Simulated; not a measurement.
**WHO+ (singlet): PBE, revPBE, r2SCAN, PBE0, B3LYP, wB97M-V, B2PLYP over vertical gaps between states and displaced geometries, def2-SVP**

How well do these functionals follow the top wave-function level for WHO+ (singlet) over vertical gaps between states and displaced geometries?

Program: an electronic-structure code, Gaussian basis. Level of theory: def2-SVP, all electrons in the functionals, frozen cores in the correlation of double hybrids and RPA. These are calculated values, not measurements.

To be run: PBE, revPBE, r2SCAN, PBE0, B3LYP, wB97M-V, B2PLYP, at charge 1, singlet; charge 1, triplet; displaced geometry v1; displaced geometry v2 (not every functional at every point).

21 further runs of the same task are left out: 3 for a known fault of the program, 9 that didn't finish, 9 set aside as unsound or not needed. Runs told in other sessions of the task aren't counted.

## 1. What is computed

The geometry is a PBE0/def2-TZVP stationary point (not a proven minimum). No spin-orbit coupling is included. Elements past krypton take def2 core potentials.

3 atoms, charge 1, spin multiplicity 1.

Atoms are counted from 1 here; the program's logs count them from 0.

Bond lengths: W1–O2 1.712 Å, O2–H3 0.973 Å. Angles: W1–O2–H3 180.0°.

No dispersion term is added; wB97M-V holds VV10 nonlocal correlation. B3LYP takes the VWN-RPA correlation.

The geometry shown and the zero of energy belong to the point charge 1, singlet. The yardstick, RCCSD(T), and other wave-function levels (R restricted, U unrestricted, valence and pair active spaces) come from earlier runs.

## 2. PBE, charge 1, singlet

in.yaml reads:

```yaml
crystal:
  periodic: [false, false, false]
  atoms:
    - {symbol: W, position_ang: [0.000000, 0.000000, 1.465500]}
    - {symbol: O, position_ang: [0.000000, 0.000000, -0.246100]}
    - {symbol: H, position_ang: [0.000000, 0.000000, -1.219400]}
basis:
  gaussian: {orbitals: def2-SVP}
total_charge: 1
magnetization: {spin_polarized: true, initial_magnetization: 0}
hamiltonian: {xc: {name: PBE}}
output: {orbitals: {seedname: orbitals}}
```

Started as:

```bash
$ dft run in.yaml --threads 1 --pin off --events-out ev --progress --plain --max-ram 2393MiB
```

What it wrote:

```text
Functional definition: PBE
  name "PBE"
  cite "Perdew, Burke & Ernzerhof, Phys. Rev. Lett. 77, 3865 (1996) doi:10.1103/PhysRevLett.77.3865"
  parent pbe
  parameter kappa = 0.804
  parameter beta = 0.06672455060314922
  exchange = pbe_x(kappa = kappa, mu = beta*pi^2/3)
  correlation = pbe_c(beta = beta)
508 factors; their error is unknown
mean field evaluation 1: about -3853.2546 eV, gradient 7.2e1 eV
mean field evaluation 2: about -3680.5944 eV, gradient 1.8e2 eV
mean field evaluation 4: about -3861.8698 eV, gradient 5.0e1 eV
mean field evaluation 8: about -3874.2416 eV, gradient 2.7e0 eV
mean field evaluation 16: about -3874.2940 eV, gradient 2.4e-4 eV
mean field evaluation 32: about -3874.9850 eV, gradient 1.3e-1 eV
mean field evaluation 64: about -3874.9413 eV, gradient 1.4e0 eV
mean field evaluation 96: about -3874.6442 eV, gradient 5.7e-4 eV
mean field evaluation 128: about -3874.6427 eV, gradient 1.6e-1 eV
mean field evaluation 160: about -3874.6194 eV, gradient 6.9e-1 eV
mean field evaluation 192: about -3874.8394 eV, gradient 4.4e-2 eV
mean field evaluation 224: about -3873.5747 eV, gradient 7.7e0 eV
mean field evaluation 256: about -3874.3457 eV, gradient 2.2e0 eV
mean field evaluation 288: about -3874.7723 eV, gradient 9.8e-1 eV
mean field -3874.98550222 eV, -142.4030906470 hartree, gradient 3.3e-6 eV, S^2 1.074612; 24 other end points of the search recorded, 0 dependent functions left out
reference -3874.98553964 eV, -142.4030920223 hartree; 11, 11 occupied and 40, 40 virtual orbitals, 508 factors
Total energy: -3874.98553964 eV, -142.4030920223 hartree
```

Wall time 37 s (1 thread of Arm Neoverse V2, shared host).

From the report: ⟨S²⟩ of the determinant 1.075 (pure singlet: 0.00). The determinant of PBE (⟨S²⟩ 1.07) is far from a pure spin state, so its energy mixes those of several spin states; that is harmless only where they are near-degenerate.

## 3. PBE, charge 1, triplet

Edit in.yaml of step 2 so:

```diff
@@ -9,3 +9,3 @@
 total_charge: 1
-magnetization: {spin_polarized: true, initial_magnetization: 0}
+magnetization: {spin_polarized: true, initial_magnetization: 2}
 hamiltonian: {xc: {name: PBE}}
```

Launched as before.

What it wrote (excerpt; [...] marks lines left out):

```text
Functional definition: PBE
  name "PBE"
  cite "Perdew, Burke & Ernzerhof, Phys. Rev. Lett. 77, 3865 (1996) doi:10.1103/PhysRevLett.77.3865"
  parent pbe
[...]
508 factors; their error is unknown
[...]
mean field -3875.25845546 eV, -142.4131214937 hartree, gradient 8.5e-6 eV, S^2 2.328315; 20 other end points of the search recorded, 0 dependent functions left out
reference -3875.25849432 eV, -142.4131229216 hartree; 12, 10 occupied and 39, 41 virtual orbitals, 508 factors
Total energy: -3875.25849432 eV, -142.4131229216 hartree
```

Run time: 24 s. Hardware: 1 thread of Arm Neoverse V2, shared host.

From the report: ⟨S²⟩ of the determinant 2.328 (pure triplet: 2.00).

From charge 1, singlet: -26.3 kJ/mol.

## 4. PBE, displaced geometry v1

in.yaml reads:

```yaml
crystal:
  periodic: [false, false, false]
  atoms:
    - {symbol: W, position_ang: [-0.015433, -0.009008, 1.487140]}
    - {symbol: O, position_ang: [-0.016266, -0.025151, -0.235613]}
    - {symbol: H, position_ang: [0.031698, 0.034159, -1.251527]}
basis:
  gaussian: {orbitals: def2-SVP}
total_charge: 1
magnetization: {spin_polarized: true, initial_magnetization: 0}
hamiltonian: {xc: {name: PBE}}
output: {orbitals: {seedname: orbitals}}
```

Same command.

What it wrote (excerpt; [...] marks lines left out):

```text
Functional definition: PBE
  name "PBE"
  cite "Perdew, Burke & Ernzerhof, Phys. Rev. Lett. 77, 3865 (1996) doi:10.1103/PhysRevLett.77.3865"
  parent pbe
[...]
508 factors; their error is unknown
[...]
mean field -3874.97955319 eV, -142.4028720244 hartree, gradient 3.8e-6 eV, S^2 1.109416; 17 other end points of the search recorded, 0 dependent functions left out
reference -3874.97959070 eV, -142.4028734027 hartree; 11, 11 occupied and 40, 40 virtual orbitals, 508 factors
Total energy: -3874.97959070 eV, -142.4028734027 hartree
```

It took 2 min on 1 thread of Arm Neoverse V2, shared host.

From the report: ⟨S²⟩ of the determinant 1.109 (pure singlet: 0.00). The determinant of PBE (⟨S²⟩ 1.11) is far from a pure spin state, so its energy mixes those of several spin states; that is harmless only where they are near-degenerate.

From charge 1, singlet: +0.6 kJ/mol.

## 5. PBE, displaced geometry v2

in.yaml reads:

```yaml
crystal:
  periodic: [false, false, false]
  atoms:
    - {symbol: W, position_ang: [0.084376, 0.005225, 1.460498]}
    - {symbol: O, position_ang: [-0.080498, 0.013599, -0.239509]}
    - {symbol: H, position_ang: [-0.003878, -0.018825, -1.220989]}
basis:
  gaussian: {orbitals: def2-SVP}
total_charge: 1
magnetization: {spin_polarized: true, initial_magnetization: 0}
hamiltonian: {xc: {name: PBE}}
output: {orbitals: {seedname: orbitals}}
```

Same command.

What it wrote (excerpt; [...] marks lines left out):

```text
Functional definition: PBE
  name "PBE"
  cite "Perdew, Burke & Ernzerhof, Phys. Rev. Lett. 77, 3865 (1996) doi:10.1103/PhysRevLett.77.3865"
  parent pbe
[...]
508 factors; their error is unknown
[...]
mean field -3874.97773487 eV, -142.4028052023 hartree, gradient 7.2e-6 eV, S^2 1.098925; 15 other end points of the search recorded, 0 dependent functions left out
reference -3874.97777253 eV, -142.4028065864 hartree; 11, 11 occupied and 40, 40 virtual orbitals, 508 factors
Total energy: -3874.97777253 eV, -142.4028065864 hartree
```

Wall time 62 s (1 thread of Arm Neoverse V2, shared host).

From the report: ⟨S²⟩ of the determinant 1.099 (pure singlet: 0.00). The determinant of PBE (⟨S²⟩ 1.10) is far from a pure spin state, so its energy mixes those of several spin states; that is harmless only where they are near-degenerate.

From charge 1, singlet: +0.7 kJ/mol.

## 6. revPBE, charge 1, singlet

in.yaml reads:

```yaml
crystal:
  periodic: [false, false, false]
  atoms:
    - {symbol: W, position_ang: [0.000000, 0.000000, 1.465500]}
    - {symbol: O, position_ang: [0.000000, 0.000000, -0.246100]}
    - {symbol: H, position_ang: [0.000000, 0.000000, -1.219400]}
basis:
  gaussian: {orbitals: def2-SVP}
total_charge: 1
magnetization: {spin_polarized: true, initial_magnetization: 0}
hamiltonian: {xc: {name: revPBE}}
```

The command is unchanged.

What it wrote (excerpt; [...] marks lines left out):

```text
Functional definition: revPBE
  name "revPBE"
  cite "Zhang & Yang, Phys. Rev. Lett. 80, 890 (1998) doi:10.1103/PhysRevLett.80.890"
  cite "Perdew, Burke & Ernzerhof, Phys. Rev. Lett. 77, 3865 (1996) doi:10.1103/PhysRevLett.77.3865"
[...]
508 factors; their error is unknown
[...]
mean field -3877.49860908 eV, -142.4954456206 hartree, gradient 5.4e-6 eV, S^2 1.162555; 20 other end points of the search recorded, 0 dependent functions left out
reference -3877.49865637 eV, -142.4954473584 hartree; 11, 11 occupied and 40, 40 virtual orbitals, 508 factors
Total energy: -3877.49865637 eV, -142.4954473584 hartree
```

Run time: 32 s. Hardware: 1 thread of Arm Neoverse V2, shared host.

From the report: ⟨S²⟩ of the determinant 1.163 (pure singlet: 0.00). The determinant of revPBE (⟨S²⟩ 1.16) is far from a pure spin state, so its energy mixes those of several spin states; that is harmless only where they are near-degenerate.

## 7. revPBE, displaced geometry v1

in.yaml reads:

```yaml
crystal:
  periodic: [false, false, false]
  atoms:
    - {symbol: W, position_ang: [-0.015433, -0.009008, 1.487140]}
    - {symbol: O, position_ang: [-0.016266, -0.025151, -0.235613]}
    - {symbol: H, position_ang: [0.031698, 0.034159, -1.251527]}
basis:
  gaussian: {orbitals: def2-SVP}
total_charge: 1
magnetization: {spin_polarized: true, initial_magnetization: 0}
hamiltonian: {xc: {name: revPBE}}
```

Launched as before.

What it wrote (excerpt; [...] marks lines left out):

```text
Functional definition: revPBE
  name "revPBE"
  cite "Zhang & Yang, Phys. Rev. Lett. 80, 890 (1998) doi:10.1103/PhysRevLett.80.890"
  cite "Perdew, Burke & Ernzerhof, Phys. Rev. Lett. 77, 3865 (1996) doi:10.1103/PhysRevLett.77.3865"
[...]
508 factors; their error is unknown
[...]
mean field -3877.49578933 eV, -142.4953419970 hartree, gradient 2.1e-6 eV, S^2 1.198952; 17 other end points of the search recorded, 0 dependent functions left out
reference -3877.49583671 eV, -142.4953437378 hartree; 11, 11 occupied and 40, 40 virtual orbitals, 508 factors
Total energy: -3877.49583671 eV, -142.4953437378 hartree
```

It took 2 min on 1 thread of Arm Neoverse V2, shared host.

From the report: ⟨S²⟩ of the determinant 1.199 (pure singlet: 0.00). The determinant of revPBE (⟨S²⟩ 1.20) is far from a pure spin state, so its energy mixes those of several spin states; that is harmless only where they are near-degenerate.

From charge 1, singlet: +0.3 kJ/mol.

## 8. r2SCAN, charge 1, singlet

in.yaml reads:

```yaml
crystal:
  periodic: [false, false, false]
  atoms:
    - {symbol: W, position_ang: [0.000000, 0.000000, 1.465500]}
    - {symbol: O, position_ang: [0.000000, 0.000000, -0.246100]}
    - {symbol: H, position_ang: [0.000000, 0.000000, -1.219400]}
basis:
  gaussian: {orbitals: def2-SVP}
total_charge: 1
magnetization: {spin_polarized: true, initial_magnetization: 0}
hamiltonian: {xc: {name: r2SCAN}}
```

Launched as before.

What it wrote (excerpt; [...] marks lines left out):

```text
Functional definition: r2SCAN
  name "r2SCAN"
  cite "Furness, Kaplan, Ning, Perdew & Sun, J. Phys. Chem. Lett. 11, 8208 (2020) doi:10.1021/acs.jpclett.0c02405"
  cite "Furness, Kaplan, Ning, Perdew & Sun, J. Phys. Chem. Lett. 11, 9248 (2020) doi:10.1021/acs.jpclett.0c03077"
  parent r2scan
[...]
508 factors; their error is unknown
[...]
mean field -3876.03920425 eV, -142.4418134823 hartree, gradient 7.0e-6 eV, S^2 1.605207; 30 other end points of the search recorded, 0 dependent functions left out
reference -3876.03922537 eV, -142.4418142586 hartree; 11, 11 occupied and 40, 40 virtual orbitals, 508 factors
Total energy: -3876.03922537 eV, -142.4418142586 hartree
```

It took 69 s on 1 thread of Arm Neoverse V2, shared host.

From the report: ⟨S²⟩ of the determinant 1.605 (pure singlet: 0.00). The determinant of r2SCAN (⟨S²⟩ 1.61) is far from a pure spin state, so its energy mixes those of several spin states; that is harmless only where they are near-degenerate.

## 9. r2SCAN, charge 1, triplet

Edit in.yaml of step 8 so:

```diff
@@ -9,3 +9,3 @@
 total_charge: 1
-magnetization: {spin_polarized: true, initial_magnetization: 0}
+magnetization: {spin_polarized: true, initial_magnetization: 2}
 hamiltonian: {xc: {name: r2SCAN}}
```

Same command.

What it wrote (excerpt; [...] marks lines left out):

```text
Functional definition: r2SCAN
  name "r2SCAN"
  cite "Furness, Kaplan, Ning, Perdew & Sun, J. Phys. Chem. Lett. 11, 8208 (2020) doi:10.1021/acs.jpclett.0c02405"
  cite "Furness, Kaplan, Ning, Perdew & Sun, J. Phys. Chem. Lett. 11, 9248 (2020) doi:10.1021/acs.jpclett.0c03077"
  parent r2scan
[...]
508 factors; their error is unknown
[...]
mean field -3876.30054275 eV, -142.4514174951 hartree, gradient 2.2e-5 eV, S^2 2.762955; 19 other end points of the search recorded, 0 dependent functions left out
reference -3876.30056480 eV, -142.4514183054 hartree; 12, 10 occupied and 39, 41 virtual orbitals, 508 factors
Total energy: -3876.30056480 eV, -142.4514183054 hartree
```

It took 36 s on 1 thread of Arm Neoverse V2, shared host.

From the report: ⟨S²⟩ of the determinant 2.763 (pure triplet: 2.00). The determinant of r2SCAN (⟨S²⟩ 2.76) is far from a pure spin state, so its energy mixes those of several spin states; that is harmless only where they are near-degenerate.

From charge 1, singlet: -25.2 kJ/mol.

## 10. PBE0, charge 1, singlet

Edit in.yaml of step 9 so:

```diff
@@ -9,3 +9,4 @@
 total_charge: 1
-magnetization: {spin_polarized: true, initial_magnetization: 2}
-hamiltonian: {xc: {name: r2SCAN}}
+magnetization: {spin_polarized: true, initial_magnetization: 0}
+hamiltonian: {xc: {name: PBE0}}
+output: {orbitals: {seedname: orbitals}}
```

The command is unchanged.

What it wrote (excerpt; [...] marks lines left out):

```text
Functional definition: PBE0
  name "PBE0"
  cite "Adamo & Barone, J. Chem. Phys. 110, 6158 (1999) doi:10.1063/1.478522"
  cite "Perdew, Burke & Ernzerhof, Phys. Rev. Lett. 77, 3865 (1996) doi:10.1103/PhysRevLett.77.3865"
  parent pbe
[...]
498 factors; integrals over basis functions are off by at most 1.1e-3 eV
[...]
mean field -3873.54062014 eV, -142.3499922101 hartree, gradient 7.9e-6 eV, S^2 1.256788; 13 other end points of the search recorded, 0 dependent functions left out
reference -3873.54064962 eV, -142.3499932934 hartree; 11, 11 occupied and 40, 40 virtual orbitals, 498 factors
Total energy: -3873.54064962 eV, -142.3499932934 hartree
```

Wall time 18 s (1 thread of Arm Neoverse V2, shared host).

From the report: ⟨S²⟩ of the determinant 1.257 (pure singlet: 0.00). The determinant of PBE0 (⟨S²⟩ 1.26) is far from a pure spin state, so its energy mixes those of several spin states; that is harmless only where they are near-degenerate.

## 11. PBE0, charge 1, triplet

Edit in.yaml of step 10 so:

```diff
@@ -9,3 +9,3 @@
 total_charge: 1
-magnetization: {spin_polarized: true, initial_magnetization: 0}
+magnetization: {spin_polarized: true, initial_magnetization: 2}
 hamiltonian: {xc: {name: PBE0}}
```

Launched as before.

What it wrote (excerpt; [...] marks lines left out):

```text
Functional definition: PBE0
  name "PBE0"
  cite "Adamo & Barone, J. Chem. Phys. 110, 6158 (1999) doi:10.1063/1.478522"
  cite "Perdew, Burke & Ernzerhof, Phys. Rev. Lett. 77, 3865 (1996) doi:10.1103/PhysRevLett.77.3865"
  parent pbe
[...]
498 factors; integrals over basis functions are off by at most 1.1e-3 eV
[...]
mean field -3873.84604144 eV, -142.3612162356 hartree, gradient 1.2e-5 eV, S^2 2.549485; 12 other end points of the search recorded, 0 dependent functions left out
reference -3873.84607173 eV, -142.3612173490 hartree; 12, 10 occupied and 39, 41 virtual orbitals, 498 factors
Total energy: -3873.84607173 eV, -142.3612173490 hartree
```

It took 12 s on 1 thread of Arm Neoverse V2, shared host.

From the report: ⟨S²⟩ of the determinant 2.549 (pure triplet: 2.00). The determinant of PBE0 (⟨S²⟩ 2.55) is far from a pure spin state, so its energy mixes those of several spin states; that is harmless only where they are near-degenerate.

From charge 1, singlet: -29.5 kJ/mol.

## 12. PBE0, displaced geometry v1

in.yaml reads:

```yaml
crystal:
  periodic: [false, false, false]
  atoms:
    - {symbol: W, position_ang: [-0.015433, -0.009008, 1.487140]}
    - {symbol: O, position_ang: [-0.016266, -0.025151, -0.235613]}
    - {symbol: H, position_ang: [0.031698, 0.034159, -1.251527]}
basis:
  gaussian: {orbitals: def2-SVP}
total_charge: 1
magnetization: {spin_polarized: true, initial_magnetization: 0}
hamiltonian: {xc: {name: PBE0}}
output: {forces: true, orbitals: {seedname: orbitals}}
```

Same command.

What it wrote (excerpt; [...] marks lines left out):

```text
Functional definition: PBE0
  name "PBE0"
  cite "Adamo & Barone, J. Chem. Phys. 110, 6158 (1999) doi:10.1063/1.478522"
  cite "Perdew, Burke & Ernzerhof, Phys. Rev. Lett. 77, 3865 (1996) doi:10.1103/PhysRevLett.77.3865"
  parent pbe
[...]
496 factors; integrals over basis functions are off by at most 1.6e-3 eV
[...]
mean field -3873.50745759 eV, -142.3487735087 hartree, gradient 1.8e-10 eV, S^2 1.291847; 15 other end points of the search recorded, 0 dependent functions left out
[...]
reference -3873.50748702 eV, -142.3487745904 hartree; 11, 11 occupied and 40, 40 virtual orbitals, 496 factors
Total energy: -3873.50748702 eV, -142.3487745904 hartree
Atom 0 at    -0.015433    -0.009008     1.487140 Å, force    -0.005491    -0.004673     0.359998 eV/Å
Atom 1 at    -0.016266    -0.025151    -0.235613 Å, force     0.099854     0.123126    -2.155224 eV/Å
Atom 2 at     0.031698     0.034159    -1.251527 Å, force    -0.094364    -0.118452     1.795226 eV/Å
Dipole moment:     0.022488     0.028585    -0.137321 e Å
```

It took 3.9 min on 1 thread of Arm Neoverse V2, shared host.

From the report: ⟨S²⟩ of the determinant 1.292 (pure singlet: 0.00). The determinant of PBE0 (⟨S²⟩ 1.29) is far from a pure spin state, so its energy mixes those of several spin states; that is harmless only where they are near-degenerate.

From charge 1, singlet: +3.2 kJ/mol.

## 13. PBE0, displaced geometry v2

in.yaml reads:

```yaml
crystal:
  periodic: [false, false, false]
  atoms:
    - {symbol: W, position_ang: [0.084376, 0.005225, 1.460498]}
    - {symbol: O, position_ang: [-0.080498, 0.013599, -0.239509]}
    - {symbol: H, position_ang: [-0.003878, -0.018825, -1.220989]}
basis:
  gaussian: {orbitals: def2-SVP}
total_charge: 1
magnetization: {spin_polarized: true, initial_magnetization: 0}
hamiltonian: {xc: {name: PBE0}}
output: {forces: true, orbitals: {seedname: orbitals}}
```

The command is unchanged.

What it wrote (excerpt; [...] marks lines left out):

```text
Functional definition: PBE0
  name "PBE0"
  cite "Adamo & Barone, J. Chem. Phys. 110, 6158 (1999) doi:10.1063/1.478522"
  cite "Perdew, Burke & Ernzerhof, Phys. Rev. Lett. 77, 3865 (1996) doi:10.1103/PhysRevLett.77.3865"
  parent pbe
[...]
498 factors; integrals over basis functions are off by at most 1.1e-3 eV
[...]
mean field -3873.52963940 eV, -142.3495886754 hartree, gradient 1.6e-10 eV, S^2 1.280972; 10 other end points of the search recorded, 0 dependent functions left out
[...]
reference -3873.52966899 eV, -142.3495897627 hartree; 11, 11 occupied and 40, 40 virtual orbitals, 498 factors
Total energy: -3873.52966899 eV, -142.3495897627 hartree
Atom 0 at     0.084376     0.005225     1.460498 Å, force     0.081924     0.002306     1.246238 eV/Å
Atom 1 at    -0.080498     0.013599    -0.239509 Å, force     0.014682    -0.029272    -1.619717 eV/Å
Atom 2 at    -0.003878    -0.018825    -1.220989 Å, force    -0.096606     0.026966     0.373479 eV/Å
Dipole moment:     0.062281    -0.015560    -0.127517 e Å
```

Wall time 90 s (1 thread of Arm Neoverse V2, shared host).

From the report: ⟨S²⟩ of the determinant 1.281 (pure singlet: 0.00). The determinant of PBE0 (⟨S²⟩ 1.28) is far from a pure spin state, so its energy mixes those of several spin states; that is harmless only where they are near-degenerate.

From charge 1, singlet: +1.1 kJ/mol.

## 14. B3LYP, charge 1, singlet

in.yaml reads:

```yaml
crystal:
  periodic: [false, false, false]
  atoms:
    - {symbol: W, position_ang: [0.000000, 0.000000, 1.465500]}
    - {symbol: O, position_ang: [0.000000, 0.000000, -0.246100]}
    - {symbol: H, position_ang: [0.000000, 0.000000, -1.219400]}
basis:
  gaussian: {orbitals: def2-SVP}
total_charge: 1
magnetization: {spin_polarized: true, initial_magnetization: 0}
hamiltonian: {xc: {name: B3LYP}}
```

Launched as before.

What it wrote (excerpt; [...] marks lines left out):

```text
Functional definition: B3LYP
  name "B3LYP"
  cite "Stephens, Devlin, Chabalowski & Frisch, J. Phys. Chem. 98, 11623 (1994) doi:10.1021/j100096a001"
  cite "Becke, Phys. Rev. A 38, 3098 (1988) doi:10.1103/PhysRevA.38.3098"
  cite "Lee, Yang & Parr, Phys. Rev. B 37, 785 (1988) doi:10.1103/PhysRevB.37.785"
  cite "Vosko, Wilk & Nusair, Can. J. Phys. 58, 1200 (1980) doi:10.1139/p80-159"
[...]
498 factors; integrals over basis functions are off by at most 1.1e-3 eV
[...]
mean field -3876.83402709 eV, -142.4710226831 hartree, gradient 9.8e-6 eV, S^2 1.005148; 10 other end points of the search recorded, 0 dependent functions left out
reference -3876.83421156 eV, -142.4710294622 hartree; 11, 11 occupied and 40, 40 virtual orbitals, 498 factors
Total energy: -3876.83421156 eV, -142.4710294622 hartree
```

Run time: 23 s. Hardware: 1 thread of Arm Neoverse V2, shared host.

From the report: ⟨S²⟩ of the determinant 1.005 (pure singlet: 0.00). The determinant of B3LYP (⟨S²⟩ 1.01) is far from a pure spin state, so its energy mixes those of several spin states; that is harmless only where they are near-degenerate.

(Continued in part 2 of 2.)
